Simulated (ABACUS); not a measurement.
MnCo:

```
CELL_PARAMETERS angstrom
2.85360 0.00000 0.00000
0.00000 2.85360 0.00000
0.00000 0.00000 2.85360
ATOMIC_POSITIONS crystal
Co 0.50000 0.50000 0.50000
Mn 0.00000 0.00000 0.00000
```

The cell comes from a database or a generator and needn't be the stable form of this composition.

```yaml
Program: ABACUS 3.10.1
Task: single point
Functional: PBEsol
Potentials_or_basis: PseudoDojo NC SR 0.4.1 PBEsol standard
Cutoff: 1320 eV
Density_cutoff: 5279 eV
Basis: plane waves
k_mesh: 9 × 9 × 9
Occupations: fermi-dirac, width 0.05 eV
Spin: collinear spin, ferromagnetic start
Starting_moments: "[2.0, 4.0] μB"
```

On this cell: pressure -9.1 GPa; largest force zero by symmetry; net moment 4.03 μB per cell; band gap on the k mesh none (metal or under the smearing width).

The same run follows on a disturbed copy (atoms moved at random, drawn with an rms of 0.05 Å):

```
CELL_PARAMETERS angstrom
2.85360 0.00000 0.00000
0.00000 2.85360 0.00000
0.00000 0.00000 2.85360
ATOMIC_POSITIONS crystal
Co 0.49913 0.50437 0.49006
Mn 0.99083 0.00424 0.99675
```

Q: What changes?

A: The energy (extrapolated to zero smearing) moves by +1.5 meV/atom; pressure -9.0 GPa; largest force 0.202 eV/Å; net moment 4.03 μB per cell; band gap on the k mesh none (metal or under the smearing width).

Forces in eV/Å, atoms in the order of the input:
```
Co  -0.157 -0.003  0.127
Mn   0.157  0.003 -0.127
```

Cost: of two timed runs behind this (PBEsol single point; inputs of 2 atoms), the shorter took 64 s of wall time and the longer 8.9 min, on 4 MPI ranks of AMD EPYC 7571. Launch command: `OMP_NUM_THREADS=1 mpirun -np 4 abacus > log`. The hosts were shared, so the times are rough.
